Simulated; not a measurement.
# CO on a Mo(110) slab cut from the Im-3m phase: a line through a two-coordinate scan

How does the energy of CO on a Mo(110) slab cut from the Im-3m phase (12 atoms of substrate and one adsorbate in a 2 × 2 cell) vary with height of C13 above the plane of Mo9, at tilt of the C13-O14 axis from the surface normal = 0°?

The COD entry's cell or inner coordinates are ideal or old and differ from later refinements, so a difference from it is no clean test against experiment.

Method: DFT PBE, scalar-relativistic, plane waves, PAW.

15 further runs of the same task are left out: 15 set aside as unsound or not needed.

## Step 1: The structure to begin with

Symmetry: Cmm2, No. 35, orthorhombic system. Conventional cell: a = 6.321 Å, b = 8.939 Å, c = 22.308 Å, α = 90.00°, β = 90.00°, γ = 90.00°. Around Mo (site symmetry mm2) lie 6 Mo at 2.67 to 2.74 Å. Around Mo (site symmetry 2) lie 6 Mo at 2.67 to 2.74 Å. Mo (site symmetry m) is surrounded by 8 Mo at 2.67 to 2.74 Å. Only part of the 10 independent sites is listed.

As a file:

```
CELL_PARAMETERS angstrom
5.47404 0.00000 0.00000
-1.82468 5.16098 0.00000
0.00000 0.00000 22.30821
ATOMIC_POSITIONS crystal
Mo 0.25000 0.25000 0.17931
Mo 0.25000 0.75000 0.17931
Mo 0.75000 0.25000 0.17931
Mo 0.75000 0.75000 0.17931
Mo 0.00000 0.00000 0.27587
Mo 0.00000 0.50000 0.27587
Mo 0.50000 0.00000 0.27587
Mo 0.50000 0.50000 0.27587
Mo 0.25000 0.25000 0.37243
Mo 0.25000 0.75000 0.37243
Mo 0.75000 0.25000 0.37243
Mo 0.75000 0.75000 0.37243
C 0.75000 0.75000 0.46208
O 0.75000 0.75000 0.51408
```

This is the geometry of the first run shown, built on a cell relaxed beforehand with the same method.

## Step 2: Plan of the line

Atoms count from 1 in the order of the input.

CO stands on one site of a rigid substrate while its tilt and height are varied at a fixed bond length.

First coordinate, tilt of the C13-O14 axis from the surface normal: 7 values from 0 to 90 °. Second coordinate, height of C13 above the plane of Mo9: 6 values from 2.00 to 3.55 Å.

Nothing else is relaxed. Points are written as (first, second).

## Step 3: Grid point (0°, 2.00 Å)

The cell repeats along c, and a dipole correction in the vacuum removes the field between the copies.

Input file input.yaml:

```yaml
crystal:
  lattice:
    - [5.4740406976, 0.0, 0.0]
    - [-1.8246802325, 5.1609750636, 0.0]
    - [0.0, 0.0, 22.3082144184]
  atoms:
    - { symbol: Mo, position: [0.25, 0.25, 0.1793061482] }
    - { symbol: Mo, position: [0.25, 0.75, 0.1793061482] }
    - { symbol: Mo, position: [0.75, 0.25, 0.1793061482] }
    - { symbol: Mo, position: [0.75, 0.75, 0.1793061482] }
    - { symbol: Mo, position: [0.0, 0.0, 0.2758696768] }
    - { symbol: Mo, position: [0.0, 0.5, 0.2758696768] }
    - { symbol: Mo, position: [0.5, 0.0, 0.2758696768] }
    - { symbol: Mo, position: [0.5, 0.5, 0.2758696768] }
    - { symbol: Mo, position: [0.25, 0.25, 0.3724284814] }
    - { symbol: Mo, position: [0.25, 0.75, 0.3724284814] }
    - { symbol: Mo, position: [0.75, 0.25, 0.3724284814] }
    - { symbol: Mo, position: [0.75, 0.75, 0.3724284814] }
    - { symbol: C, position: [0.75, 0.75, 0.4620815555] }
    - { symbol: O, position: [0.75, 0.75, 0.5140803384] }
basis:
  ecutwfc: 420
kpoints:
  mp_grid: { grid: [5, 5, 1] }
hamiltonian:
  xc: pbe
scf:
  occupations: { method: gaussian, width: 0.1 }
output:
  forces: true
  eigenvalues: true
efield:
  axis: 3
  dipole_correction: true
  ramp_width: 0.04
```

Command:

```sh
$ dft run input.yaml --threads 4 --pin off --max-ram 12288MiB --backend cpu --events-out ev --progress --plain --runs-dir out
```

The program printed (excerpt; [...] marks lines left out):

```text
Warning: RAYON_NUM_THREADS=4 ignored (pool sized by the plan → 4); use --threads N
[...]
Pseudopotentials: kind: paw
Pseudopotential: Mo, paw, valence charge 14, recommended cutoff 420 eV (normal), Mo.paw
Pseudopotential: C, paw, valence charge 4, recommended cutoff 420 eV (normal), C.paw
Pseudopotential: O, paw, valence charge 6, recommended cutoff 420 eV (normal), O.paw
Functional definition: PBE
[...]
Crystal: 14 atoms, lattice volume = 630.238 Å³
Basis set: ecut = 420 eV, 12303 PW (Γ), exchange–correlation on 80×80×300 points (8 copies of the dense FFT grid, shifted against one another)
Bands: 107, of which v1, the nominal top of the filled ones, is band 89 counted from 1 (88 counted from 0)
Symmetry: 4 space group operations
[...]
Fermi energy:    3.100141 eV
Dipole field:    D = -0.036472 V/Å  (p = -0.127029 e·Å, saw-weighted, corrected)
Work function:   Φ+ = 5.4872 eV   Φ− = 4.6736 eV
Levels:          The Fermi level and band energies are counted from a zero that moves with the ramp; work functions are not
[...]
--- Forces (eV/Å), atoms counted from 1 ---
  atom   1  Mo    -0.00000000     0.00000000     0.22824449
  atom   2  Mo     0.00000000     0.00000000    -0.13943363
  atom   3  Mo     0.00000000    -0.00000000    -0.13943363
  atom   4  Mo    -0.00000000     0.00000000     0.10364116
  atom   5  Mo     0.25513570     0.36081637    -0.60029508
  atom   6  Mo     0.01687659    -0.01193355     0.12272262
  atom   7  Mo    -0.01687659     0.01193355     0.12272262
  atom   8  Mo    -0.25513570    -0.36081637    -0.60029508
[...]
--- Band table (eV; the first three rows and the last of 9) ---
[...]
```

Run time: 9.9 s. Hardware: 4 threads of Intel Xeon Platinum 8488C (Sapphire Rapids), shared host; peak memory 1.8 GiB.

Read from this run: work function 5.49 eV (top face), 4.67 eV (bottom face); dipole along +c -0.127 e·Å per cell.

## Step 4: The run at (0°, 2.22 Å)

Changes to input.yaml since step 3:

```diff
@@ -18,4 +18,4 @@
     - { symbol: Mo, position: [0.75, 0.75, 0.3724284814] }
-    - { symbol: C, position: [0.75, 0.75, 0.4620815555] }
-    - { symbol: O, position: [0.75, 0.75, 0.5140803384] }
+    - { symbol: C, position: [0.75, 0.75, 0.4719433936] }
+    - { symbol: O, position: [0.75, 0.75, 0.5239421766] }
 basis:
```

Command:

```sh
$ dft run input.yaml --threads 4 --pin off --max-ram 12288MiB --backend cpu --events-out ev --progress --plain --runs-dir out
```

The program printed (excerpt; [...] marks lines left out):

```text
[...]
SCF converged after 9 iterations
Free energy (F): -60280.109212 eV
[...]
E sigma→0 (E₀):  -60280.073176 eV
Entropy (-TS):   -0.072074 eV (-5.148 meV/atom)
Fermi energy:    3.224100 eV
Dipole field:    D = -0.021543 V/Å  (p = -0.075034 e·Å, saw-weighted, corrected)
Work function:   Φ+ = 5.1681 eV   Φ− = 4.6875 eV
[...]
  atom   2  Mo     0.00000000     0.00000000    -0.13482431
  atom   3  Mo     0.00000000     0.00000000    -0.13482431
  atom   4  Mo    -0.00000000     0.00000000     0.08705320
  atom   5  Mo     0.18988841     0.26854276    -0.43275438
  atom   6  Mo    -0.00959045     0.00678147     0.12166184
  atom   7  Mo     0.00959045    -0.00678147     0.12166184
  atom   8  Mo    -0.18988841    -0.26854276    -0.43275438
[...]
--- Band table (eV; the first three rows and the last of 9) ---
[...]
```

Run time: 11 s. Hardware: 4 threads of Intel Xeon Platinum 8488C (Sapphire Rapids), shared host; peak memory 1.8 GiB.

Read from this run: work function 5.17 eV (top face), 4.69 eV (bottom face); dipole along +c -0.075 e·Å per cell.

## Step 5: Grid point (0°, 2.44 Å)

Changes to input.yaml since step 4:

```diff
@@ -18,4 +18,4 @@
     - { symbol: Mo, position: [0.75, 0.75, 0.3724284814] }
-    - { symbol: C, position: [0.75, 0.75, 0.4719433936] }
-    - { symbol: O, position: [0.75, 0.75, 0.5239421766] }
+    - { symbol: C, position: [0.75, 0.75, 0.4818052318] }
+    - { symbol: O, position: [0.75, 0.75, 0.5338040147] }
 basis:
```

Command:

```sh
$ dft run input.yaml --threads 4 --pin off --max-ram 12288MiB --backend cpu --events-out ev --progress --plain --runs-dir out
```

The program printed:

```text
Warning: RAYON_NUM_THREADS=4 ignored (pool sized by the plan → 4); use --threads N
Engine: dft, x86_64-unknown-linux-gnu
[... 5 set-up lines as earlier in the session ...]
  parameter kappa = 0.804
  parameter beta = 0.06672455060314922
  exchange = pbe_x(kappa = kappa, mu = beta*pi^2/3)
  correlation = pbe_c(beta = beta)
Crystal: 14 atoms, lattice volume = 630.238 Å³
Basis set: ecut = 420 eV, 12303 PW (Γ), exchange–correlation on 80×80×300 points (8 copies of the dense FFT grid, shifted against one another)
Bands: 107, of which v1, the nominal top of the filled ones, is band 89 counted from 1 (88 counted from 0)
[... 1 set-up line as earlier in the session ...]
Space group: Cmm2 (ITA 35), of the structure as read, at distance tolerance 8.6e-5 Å
k-points: 9 of 25
Non-local potential: Mo, projectors of the file, l = 0: 3, l = 1: 2, l = 2: 2, l = 3: 1
Non-local potential: C, projectors of the file, l = 0: 2, l = 1: 2, l = 2: 1
Non-local potential: O, projectors of the file, l = 0: 2, l = 1: 2, l = 2: 1
PAW form: soft (Blöchl's): semilocal exchange-correlation on the pseudo side does not see the compensation charge
PAW one-centre angular grid: Mo, 590 points (default); XC on 64 Gauss nodes
PAW one-centre angular grid: C, 110 points (default); XC on 64 Gauss nodes
PAW one-centre angular grid: O, 110 points (default); XC on 64 Gauss nodes
Initial density: superposition of atomic densities (neutral atoms: chi_scale 0, normalization atom), corrected by the library's trained network
Initial wavefunctions: pseudopotential atomic-orbital guess
Functional: x = pbe(κ = 0.804, μ = 0.2195149727645171), c = pbe(β = 0.06672455060314922)
SCF iter   1: F=—  HF=-60279.728039 eV  |F-HF|=—  |Δ(HF+E_count)|=         —  Δρ=6.44e-3  dr2=2.06e0  ethr=1.77e-3  p=-0.048 e·Å  D=-1.39e-2 V/Å  ΔV_dip=0.31 eV  dr2_dipole=6.55e-1  V_vac-E_F(+/−)=5.19/4.88 eV  ⟨swp⟩=8.6  Hψ=4296  notcnv=0
efield: sawtooth ramp at fractional position 0.8366 (placed from the atoms, in the widest stretch of the axis that holds none; the zero of the levels goes with the place), width 0.0400; the density the first Hamiltonian is built on has a dipole p = -0.048 e·Å; the dipole correction subtracts the counter field D = -1.39e-2 V/Å, which shifts the + side's vacuum level by +0.31 eV against the − side's; the planar-averaged density in the ramp window peaks in size at 6.0e-5 e/Å³
preconditioner: auto → LDOS  [metal: Δε(μ)=0.014 eV  Ē_g=4.196 eV  σ=0.100 eV  W_gap=0.08  n_scr=106 (ndim 8)  ℏωp=13.2 eV  f_vac=0.585  D(μ)=14.41/eV (n_scr^D=86)  β→1.0]
SCF iter   2: F=—  HF=-60279.681606 eV  |F-HF|=—  |Δ(HF+E_count)|=   4.64e-2  Δρ=3.82e-3  dr2=2.06e-1  ethr=1.16e-3  p=-0.012 e·Å  D=-3.46e-3 V/Å  ΔV_dip=0.08 eV  dr2_dipole=8.17e-4  V_vac-E_F(+/−)=4.81/4.73 eV  ⟨swp⟩=2.0  Hψ=1178  notcnv=0  defer=51
SCF iter   3: F=—  HF=-60279.668415 eV  |F-HF|=—  |Δ(HF+E_count)|=   1.32e-2  Δρ=1.81e-3  dr2=5.18e-2  ethr=1.16e-4  p=-0.030 e·Å  D=-8.50e-3 V/Å  ΔV_dip=0.19 eV  dr2_dipole=2.18e-3  V_vac-E_F(+/−)=4.91/4.72 eV  ⟨swp⟩=2.4  Hψ=1405  notcnv=0  defer=66
SCF iter   4: F=—  HF=-60279.664519 eV  |F-HF|=—  |Δ(HF+E_count)|=   3.90e-3  Δρ=2.65e-4  dr2=1.68e-3  ethr=2.91e-5  p=-0.030 e·Å  D=-8.72e-3 V/Å  ΔV_dip=0.19 eV  dr2_dipole=5.09e-4  V_vac-E_F(+/−)=4.91/4.71 eV  ⟨swp⟩=2.1  Hψ=1164  notcnv=0  defer=66
SCF iter   5: F=—  HF=-60279.664449 eV  |F-HF|=—  |Δ(HF+E_count)|=   7.03e-5  Δρ=1.07e-4  dr2=1.49e-4  ethr=9.46e-7  p=-0.031 e·Å  D=-8.77e-3 V/Å  ΔV_dip=0.20 eV  dr2_dipole=2.99e-5  V_vac-E_F(+/−)=4.90/4.71 eV  ⟨swp⟩=2.2  Hψ=1281  notcnv=0  defer=66
SCF iter   6: F=—  HF=-60279.664474 eV  |F-HF|=—  |Δ(HF+E_count)|=   2.51e-5  Δρ=4.43e-5  dr2=2.72e-5  ethr=8.37e-8  p=-0.031 e·Å  D=-8.92e-3 V/Å  ΔV_dip=0.20 eV  dr2_dipole=1.24e-8  V_vac-E_F(+/−)=4.90/4.70 eV  ⟨swp⟩=2.2  Hψ=1275  notcnv=0  defer=66
SCF iter   7: F=—  HF=-60279.664644 eV  |F-HF|=—  |Δ(HF+E_count)|=   1.70e-4  Δρ=1.17e-5  dr2=1.45e-6  ethr=1.53e-8  p=-0.031 e·Å  D=-9.03e-3 V/Å  ΔV_dip=0.20 eV  dr2_dipole=1.15e-7  V_vac-E_F(+/−)=4.90/4.70 eV  ⟨swp⟩=2.2  Hψ=1338  notcnv=0  defer=17
SCF iter   8: F=—  HF=-60279.664645 eV  |F-HF|=—  |Δ(HF+E_count)|=   9.22e-7  Δρ=5.15e-6  dr2=4.18e-7  ethr=8.14e-10  p=-0.032 e·Å  D=-9.09e-3 V/Å  ΔV_dip=0.20 eV  dr2_dipole=1.52e-8  V_vac-E_F(+/−)=4.91/4.70 eV  ⟨swp⟩=3.3  Hψ=1634  notcnv=0  defer=17
SCF iter   9: F=-60279.664645 eV  HF=-60279.664645 eV  |F-HF|=9.38e-9  |Δ(HF+E_count)|=   2.46e-7  Δρ=1.65e-6  dr2=5.16e-8  ethr=5.62e-11  p=-0.032 e·Å  D=-9.11e-3 V/Å  ΔV_dip=0.20 eV  dr2_dipole=2.65e-9  V_vac-E_F(+/−)=4.91/4.70 eV  ⟨swp⟩=13.6  Hψ=4978  notcnv=0
SCF 1 converged in 9 iterations: F = -60279.664645 eV  dr2 = 5.16e-8
SCF converged after 9 iterations
Free energy (F): -60279.664645 eV
Harris-Foulkes:  -60279.664645 eV  (|F-HF|=9.38e-9)
Internal energy: -60279.595544 eV  (E = F + TS)
E sigma→0 (E₀):  -60279.630095 eV
Entropy (-TS):   -0.069101 eV (-4.936 meV/atom)
Fermi energy:    3.325135 eV
Dipole field:    D = -0.009069 V/Å  (p = -0.031586 e·Å, saw-weighted, corrected)
Work function:   Φ+ = 4.9051 eV   Φ− = 4.7028 eV
Levels:          The Fermi level and band energies are counted from a zero that moves with the ramp; work functions are not
--- Per-component energies (eV) ---
  E_band       = -3676.503078
  E_kinetic    = 5529.041832
  E_local      = -183756.172147  (includes V_loc(G=0)·N_el)
  E_nonlocal   = 1797.896750
  E_hartree    = 88702.576870
  E_xc         = -2307.058282
  E_vxc        = -2878.943080  (∫ρ·V_xc dr)
  E_paw        = -38673.220176  (= ΣΔE_a)
  E_vpaw       = -1771.028788  (= ΣTr[D̂ρ^β])
  E_aug_tail   = 0.002952  (compensation charges beyond the density's cutoff)
  E_efield     = 0.000143  (sawtooth field / dipole correction)
  E_vefield    = -2.425599  (∫n·V_field dr)
  E_ewald      = 68427.336512
  E_smearing   = -0.069101  (= −TS)
  E_closure    = 0.000000  (closes the sum)
  Σ components = -60279.664645   (vs F -60279.664645, Δ=0.00e0)
--- Forces (eV/Å), atoms counted from 1 ---
  atom   1  Mo    -0.00000000    -0.00000000     0.11473492
  atom   2  Mo     0.00000000     0.00000000    -0.12085249
  atom   3  Mo     0.00000000     0.00000000    -0.12085249
  atom   4  Mo    -0.00000000     0.00000000     0.06426363
  atom   5  Mo     0.13827128     0.19554512    -0.27777100
  atom   6  Mo    -0.02155723     0.01524326     0.11748711
  atom   7  Mo     0.02155723    -0.01524326     0.11748711
  atom   8  Mo    -0.13827128    -0.19554512    -0.27777100
  atom   9  Mo     0.00000000     0.00000000    -0.18850518
  atom  10  Mo    -0.00000000    -0.00000000    -0.09777732
  atom  11  Mo     0.00000000    -0.00000000    -0.09777732
  atom  12  Mo    -0.00000000    -0.00000000     2.85139920
  atom  13  C      0.00000000    -0.00000000    -0.84066857
  atom  14  O      0.00000000     0.00000000    -1.24342741
  max |Σ_I F_I| component: 3.08e-5 eV/Å
--- Band table (eV; the first three rows and the last of 9) ---
  k-point 0: bands = ["-57.9001", "-57.7318", "-57.7067", "-57.6578", "-57.6321", "-57.5785", "-57.5311", "-57.4984", "-57.4941", "-57.4900", "-57.4145", "-57.3832", "-32.5790", "-32.5629", "-32.5417", "-32.4282", "-32.3711", "-32.3631", "-32.1673", "-32.1000", "-32.0982", "-32.0957", "-32.0698", "-32.0486", "-31.8019", "-31.6929", "-31.6686", "-31.6624", "-31.6465", "-31.6442", "-31.6002", "-31.5997", "-31.5954", "-31.5932", "-31.5328", "-31.2957", "-31.2843", "-31.2815", "-31.2645", "-31.2444", "-31.1943", "-31.1437", "-31.1421", "-31.0899", "-31.0698", "-31.0646", "-31.0334", "-31.0205", "-20.7143", "-6.0842", "-3.4535", "-3.4460", "-3.2181", "-2.5161", "-1.7473", "-1.6792", "-1.4868", "-1.4853", "-1.4766", "-1.4043", "-1.2753", "-1.2601", "-1.1846", "-0.5457", "-0.2202", "-0.2123", "0.1519", "0.2353", "0.2378", "0.4033", "0.4250", "0.5611", "0.5670", "0.8153", "0.8257", "1.1795", "1.9131", "2.0923", "2.2116", "2.3133", "2.4870", "2.4949", "3.0591", "3.3865", "3.4313", "3.5279", "3.5847", "4.1833", "4.5967", "4.6148", "4.6517", "4.6685", "4.7327", "4.7835", "4.8570", "4.9108", "4.9739", "4.9943", "5.0138", "5.0363", "5.1520", "5.1687", "5.2115", "5.2563", "5.3989", "5.5850", "5.6156"]
  k-point 1: bands = ["-57.8840", "-57.7431", "-57.7085", "-57.6637", "-57.6205", "-57.5707", "-57.5329", "-57.5056", "-57.4880", "-57.4856", "-57.4230", "-57.3942", "-32.5413", "-32.4881", "-32.4865", "-32.3994", "-32.3396", "-32.3181", "-32.1369", "-32.1258", "-32.0872", "-32.0442", "-32.0123", "-32.0079", "-31.8630", "-31.7634", "-31.7323", "-31.6848", "-31.6539", "-31.6366", "-31.6190", "-31.5780", "-31.5520", "-31.4969", "-31.4916", "-31.3644", "-31.3460", "-31.3238", "-31.2901", "-31.2556", "-31.2157", "-31.1738", "-31.1603", "-31.1342", "-31.1299", "-31.0743", "-31.0660", "-31.0550", "-20.7142", "-6.0822", "-3.4600", "-3.4486", "-2.9819", "-2.4146", "-1.4780", "-1.4034", "-1.3824", "-1.3143", "-1.2074", "-1.1442", "-1.0974", "-1.0388", "-0.9790", "-0.2556", "-0.2253", "0.1174", "0.2270", "0.3846", "0.4390", "0.4746", "0.4946", "0.5156", "0.6013", "0.9135", "1.0406", "1.2215", "1.6945", "1.8650", "1.8803", "1.9887", "2.2769", "2.7538", "2.8401", "2.9420", "2.9970", "3.1935", "3.4099", "3.7156", "3.9170", "4.1115", "4.1433", "4.2727", "4.5506", "4.5746", "4.6334", "4.6704", "4.8097", "4.8833", "4.9287", "5.0193", "5.0613", "5.1107", "5.1572", "5.2185", "5.3712", "5.4486", "5.6365"]
  k-point 2: bands = ["-57.8411", "-57.7866", "-57.6973", "-57.6791", "-57.5900", "-57.5546", "-57.5499", "-57.5260", "-57.4714", "-57.4587", "-57.4445", "-57.4226", "-32.4626", "-32.4085", "-32.3274", "-32.2793", "-32.2735", "-32.2611", "-32.1761", "-32.1501", "-32.0881", "-32.0345", "-31.9364", "-31.8824", "-31.8193", "-31.7848", "-31.7750", "-31.7449", "-31.6085", "-31.6055", "-31.6007", "-31.5783", "-31.5541", "-31.5324", "-31.4750", "-31.4506", "-31.4334", "-31.3643", "-31.3559", "-31.3291", "-31.3252", "-31.2755", "-31.2492", "-31.2427", "-31.1131", "-31.0897", "-31.0800", "-31.0701", "-20.7141", "-6.0791", "-3.4720", "-3.4493", "-2.6914", "-1.9334", "-1.3959", "-0.9297", "-0.7780", "-0.7619", "-0.7255", "-0.7069", "-0.6179", "-0.5737", "-0.4298", "-0.3192", "0.3209", "0.3294", "0.3496", "0.4037", "0.5227", "0.5572", "0.5830", "0.6656", "0.7645", "1.1179", "1.2690", "1.3124", "1.5152", "1.5655", "1.6619", "1.8414", "2.1149", "2.3302", "2.3830", "2.4746", "2.5322", "2.5637", "2.6850", "3.0491", "3.2844", "3.4780", "3.6098", "3.6869", "3.8851", "3.9515", "4.1708", "4.4209", "4.4675", "4.5252", "4.5489", "4.6992", "4.8042", "4.8343", "4.9700", "5.0107", "5.0128", "5.1165", "5.1779"]
  k-point 8: bands = ["-57.8187", "-57.7402", "-57.7333", "-57.7085", "-57.5611", "-57.5305", "-57.5175", "-57.4974", "-57.4936", "-57.4909", "-57.4837", "-57.4498", "-32.3363", "-32.3119", "-32.3076", "-32.2025", "-32.1985", "-32.1883", "-32.1358", "-31.9306", "-31.8818", "-31.8763", "-31.8357", "-31.7820", "-31.7744", "-31.7544", "-31.7476", "-31.7474", "-31.6944", "-31.6764", "-31.6348", "-31.6183", "-31.5943", "-31.5776", "-31.5048", "-31.4676", "-31.4636", "-31.4516", "-31.4185", "-31.3868", "-31.3765", "-31.3557", "-31.3523", "-31.2758", "-31.2630", "-31.2547", "-31.2452", "-31.2362", "-20.7140", "-6.0765", "-3.4711", "-3.4627", "-2.6396", "-1.5817", "-1.0072", "-0.7301", "-0.6565", "-0.4714", "-0.4708", "-0.4414", "-0.1904", "-0.1828", "-0.1197", "0.2723", "0.2766", "0.4264", "0.5586", "0.5656", "0.8398", "0.8870", "0.9517", "1.1085", "1.2748", "1.5235", "1.6260", "1.6789", "1.6982", "1.7848", "1.8317", "1.8497", "2.1726", "2.2755", "2.4019", "2.4925", "2.5608", "2.5978", "2.9211", "2.9357", "3.0018", "3.0329", "3.0497", "3.1674", "3.2550", "3.4187", "3.4698", "3.7590", "4.0549", "4.1145", "4.1638", "4.2223", "4.2367", "4.3367", "4.5006", "4.6321", "4.6716", "4.9260", "5.3317"]
```

Run time: 10 s. Hardware: 4 threads of Intel Xeon Platinum 8488C (Sapphire Rapids), shared host; peak memory 1.7 GiB.

Read from this run: work function 4.91 eV (top face), 4.70 eV (bottom face); dipole along +c -0.032 e·Å per cell.

[end of part 1 of 4]
